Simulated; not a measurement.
# C: pressure against volume

How stiff is C, and at what volume does the pressure vanish? The cell is scaled evenly, atoms carried along, and solved with LAPW, PAW and all-electron datasets made for the crystal.

Computed with an electronic-structure code (DFT LDA, scalar-relativistic, unless a step's input says otherwise).

## Step 1: The structure to begin with

It takes space group Fd-3m (No. 227, cubic). Conventional cell: a = 3.567 Å, b = 3.567 Å, c = 3.567 Å, α = 90.00°, β = 90.00°, γ = 90.00°. C (site symmetry -43m) is surrounded by 4 C at 1.54 Å.

Structure file:

```
C
1.0
     0.00000    1.78340    1.78340
     1.78340    0.00000    1.78340
     1.78340    1.78340    0.00000
C
2
Direct
  0.50000 0.50000 0.50000
  0.75000 0.75000 0.75000
```

Atoms are numbered in the order of the input: C1, C2.

## Step 2: Volume × 0.96, LAPW

File input.yaml:

```yaml
crystal:
  lattice:
    - [0.0, 1.7592970453, 1.7592970453]
    - [1.7592970453, 0.0, 1.7592970453]
    - [1.7592970453, 1.7592970453, 0.0]
  atoms:
    - { symbol: C, position: [0.5, 0.5, 0.5] }
    - { symbol: C, position: [0.75, 0.75, 0.75] }
kpoints:
  mp_grid: { grid: [20, 20, 20] }
  band_path:
    path:
      - [0.0, 0.0, 0.0]
      - [0.5, 0.0, 0.5]
      - [0.625, 0.25, 0.625]
      - [0.375, 0.375, 0.75]
      - [0.0, 0.0, 0.0]
      - [0.5, 0.5, 0.5]
      - [0.5, 0.25, 0.75]
      - [0.5, 0.0, 0.5]
    npoints: 5
scf:
  occupations: { method: fermi_dirac, width: 0.08 }
hamiltonian:
  xc: lda
  pseudopotentials: { kind: all_electron, lapw: { basis_error: 0.0005 } }
output:
  forces: true
  stress: true
  eigenvalues: true
```

Started as:

```sh
> dft run input.yaml --threads 1 --pin off --max-ram 3072MiB --backend cpu --events-out ev --progress --plain --runs-dir out
```

## Step 3: Volume × 0.96, PAW

File input.yaml:

```yaml
crystal:
  lattice:
    - [0.0, 1.7592970453, 1.7592970453]
    - [1.7592970453, 0.0, 1.7592970453]
    - [1.7592970453, 1.7592970453, 0.0]
  atoms:
    - { symbol: C, position: [0.5, 0.5, 0.5] }
    - { symbol: C, position: [0.75, 0.75, 0.75] }
kpoints:
  mp_grid: { grid: [20, 20, 20] }
scf:
  occupations: { method: fermi_dirac, width: 0.08 }
hamiltonian:
  xc: lda
  pseudopotentials: { kind: paw }
output:
  forces: true
  stress: true
  eigenvalues: true
  efg: { contact_densities: true }
  write_density: true
  write_potential: true
  elf: true
  volumetric_format: npy
```

## Step 4: Volume × 0.96, crystal datasets

input.yaml, as its differences from that of step 3:

```diff
@@ -14,3 +14,3 @@
   xc: lda
-  pseudopotentials: { kind: paw }
+  pseudopotentials: { kind: all_electron, datasets: crystal }
 output:
@@ -20,5 +20 @@
   efg: { contact_densities: true }
-  write_density: true
-  write_potential: true
-  elf: true
-  volumetric_format: npy
```

## Step 5: Volume × 0.99, LAPW

File input.yaml:

```yaml
crystal:
  lattice:
    - [0.0, 1.777435407, 1.777435407]
    - [1.777435407, 0.0, 1.777435407]
    - [1.777435407, 1.777435407, 0.0]
  atoms:
    - { symbol: C, position: [0.5, 0.5, 0.5] }
    - { symbol: C, position: [0.75, 0.75, 0.75] }
kpoints:
  mp_grid: { grid: [20, 20, 20] }
  band_path:
    path:
      - [0.0, 0.0, 0.0]
      - [0.5, 0.0, 0.5]
      - [0.625, 0.25, 0.625]
      - [0.375, 0.375, 0.75]
      - [0.0, 0.0, 0.0]
      - [0.5, 0.5, 0.5]
      - [0.5, 0.25, 0.75]
      - [0.5, 0.0, 0.5]
    npoints: 5
scf:
  occupations: { method: fermi_dirac, width: 0.08 }
hamiltonian:
  xc: lda
  pseudopotentials: { kind: all_electron, lapw: { basis_error: 0.0005 } }
output:
  forces: true
  stress: true
  eigenvalues: true
```

## Step 6: Volume × 0.99, PAW

File input.yaml:

```yaml
crystal:
  lattice:
    - [0.0, 1.777435407, 1.777435407]
    - [1.777435407, 0.0, 1.777435407]
    - [1.777435407, 1.777435407, 0.0]
  atoms:
    - { symbol: C, position: [0.5, 0.5, 0.5] }
    - { symbol: C, position: [0.75, 0.75, 0.75] }
kpoints:
  mp_grid: { grid: [20, 20, 20] }
scf:
  occupations: { method: fermi_dirac, width: 0.08 }
hamiltonian:
  xc: lda
  pseudopotentials: { kind: paw }
output:
  forces: true
  stress: true
  eigenvalues: true
  efg: { contact_densities: true }
  write_density: true
  write_potential: true
  elf: true
  volumetric_format: npy
```

## Step 7: Volume × 0.99, crystal datasets

input.yaml, as its differences from that of step 6:

```diff
@@ -14,3 +14,3 @@
   xc: lda
-  pseudopotentials: { kind: paw }
+  pseudopotentials: { kind: all_electron, datasets: crystal }
 output:
@@ -20,5 +20 @@
   efg: { contact_densities: true }
-  write_density: true
-  write_potential: true
-  elf: true
-  volumetric_format: npy
```

## Step 8: Volume × 1.02, LAPW

File input.yaml:

```yaml
crystal:
  lattice:
    - [0.0, 1.7952109402, 1.7952109402]
    - [1.7952109402, 0.0, 1.7952109402]
    - [1.7952109402, 1.7952109402, 0.0]
  atoms:
    - { symbol: C, position: [0.5, 0.5, 0.5] }
    - { symbol: C, position: [0.75, 0.75, 0.75] }
kpoints:
  mp_grid: { grid: [20, 20, 20] }
  band_path:
    path:
      - [0.0, 0.0, 0.0]
      - [0.5, 0.0, 0.5]
      - [0.625, 0.25, 0.625]
      - [0.375, 0.375, 0.75]
      - [0.0, 0.0, 0.0]
      - [0.5, 0.5, 0.5]
      - [0.5, 0.25, 0.75]
      - [0.5, 0.0, 0.5]
    npoints: 5
scf:
  occupations: { method: fermi_dirac, width: 0.08 }
hamiltonian:
  xc: lda
  pseudopotentials: { kind: all_electron, lapw: { basis_error: 0.0005 } }
output:
  forces: true
  stress: true
  eigenvalues: true
```

## Step 9: Volume × 1.02, PAW

File input.yaml:

```yaml
crystal:
  lattice:
    - [0.0, 1.7952109402, 1.7952109402]
    - [1.7952109402, 0.0, 1.7952109402]
    - [1.7952109402, 1.7952109402, 0.0]
  atoms:
    - { symbol: C, position: [0.5, 0.5, 0.5] }
    - { symbol: C, position: [0.75, 0.75, 0.75] }
kpoints:
  mp_grid: { grid: [20, 20, 20] }
scf:
  occupations: { method: fermi_dirac, width: 0.08 }
hamiltonian:
  xc: lda
  pseudopotentials: { kind: paw }
output:
  forces: true
  stress: true
  eigenvalues: true
  efg: { contact_densities: true }
```

## Step 10: Volume × 1.02, crystal datasets

input.yaml, as its differences from that of step 9:

```diff
@@ -14,3 +14,3 @@
   xc: lda
-  pseudopotentials: { kind: paw }
+  pseudopotentials: { kind: all_electron, datasets: crystal }
 output:
```

## Step 11: Volume × 1.06, LAPW

File input.yaml:

```yaml
crystal:
  lattice:
    - [0.0, 1.8183775075, 1.8183775075]
    - [1.8183775075, 0.0, 1.8183775075]
    - [1.8183775075, 1.8183775075, 0.0]
  atoms:
    - { symbol: C, position: [0.5, 0.5, 0.5] }
    - { symbol: C, position: [0.75, 0.75, 0.75] }
kpoints:
  mp_grid: { grid: [20, 20, 20] }
  band_path:
    path:
      - [0.0, 0.0, 0.0]
      - [0.5, 0.0, 0.5]
      - [0.625, 0.25, 0.625]
      - [0.375, 0.375, 0.75]
      - [0.0, 0.0, 0.0]
      - [0.5, 0.5, 0.5]
      - [0.5, 0.25, 0.75]
      - [0.5, 0.0, 0.5]
    npoints: 5
scf:
  occupations: { method: fermi_dirac, width: 0.08 }
hamiltonian:
  xc: lda
  pseudopotentials: { kind: all_electron, lapw: { basis_error: 0.0005 } }
output:
  forces: true
  stress: true
  eigenvalues: true
```

## Step 12: Volume × 1.06, PAW

File input.yaml:

```yaml
crystal:
  lattice:
    - [0.0, 1.8183775075, 1.8183775075]
    - [1.8183775075, 0.0, 1.8183775075]
    - [1.8183775075, 1.8183775075, 0.0]
  atoms:
    - { symbol: C, position: [0.5, 0.5, 0.5] }
    - { symbol: C, position: [0.75, 0.75, 0.75] }
kpoints:
  mp_grid: { grid: [20, 20, 20] }
scf:
  occupations: { method: fermi_dirac, width: 0.08 }
hamiltonian:
  xc: lda
  pseudopotentials: { kind: paw }
output:
  forces: true
  stress: true
  eigenvalues: true
  efg: { contact_densities: true }
```

## Step 13: Volume × 1.06, crystal datasets

input.yaml, as its differences from that of step 12:

```diff
@@ -14,3 +14,3 @@
   xc: lda
-  pseudopotentials: { kind: paw }
+  pseudopotentials: { kind: all_electron, datasets: crystal }
 output:
```

(Steps that only read results are left out.)

**Question.** What will these runs give? Wanted: equilibrium volume; bulk modulus (for each run or level that gives them).

The runs gave:

| quantity | value |
| --- | --- |
| equilibrium volume (LAPW) | 5.508 Å³/atom |
| bulk modulus (LAPW) | 468 GPa |
| its pressure derivative (LAPW) | 3.7 |
| equilibrium volume (PAW) | 5.506 Å³/atom |
| bulk modulus (PAW) | 467 GPa |
| its pressure derivative (PAW) | 3.7 |
| equilibrium volume (crystal datasets) | 5.508 Å³/atom |
| bulk modulus (crystal datasets) | 468 GPa |
| its pressure derivative (crystal datasets) | 3.7 |

By LAPW, the pressure vanishes at 5.51 Å³/atom (-2.9 % from the starting cell) and the bulk modulus there is 468 GPa (Birch-Murnaghan, third order). A measured bulk modulus of C is 442 GPa (quoted in “Equation of state of cubic boron nitride at high pressures and temperatures”, 2007, arxiv:cond-mat/0702656); the calculated 468 GPa misses it by +5.8 %. 3 values of this kind are on record (442 to 444.8 GPa); this one was drawn at random among those near their median, those with a stated uncertainty first. The calculation is for a static lattice at 0 K; heat and zero-point motion mostly soften a crystal. PAW's volume lies -0.03 % and its modulus less than 0.1 % from LAPW's. The gap goes from 4.21 eV at the smallest volume to 3.97 eV at the largest. No thermal or zero-point expansion is included.

The gaps are Kohn-Sham values of a semilocal functional, not quasiparticle or optical gaps. Such gaps usually fall short of the measured ones.

**Sources of the measured values.**

From “Equation of state of cubic boron nitride at high pressures and temperatures”, 2007, arxiv:cond-mat/0702656, for a bulk crystal of C: bulk modulus 442 ± 5 GPa.

Timing: 12 timed runs behind this (inputs of 2 atoms) took 1.6 to 17 s of wall time each (median 7.9 s), on one thread of Intel Xeon Platinum 8488C (Sapphire Rapids). The hosts were shared, so the times are rough. The program was a development build.
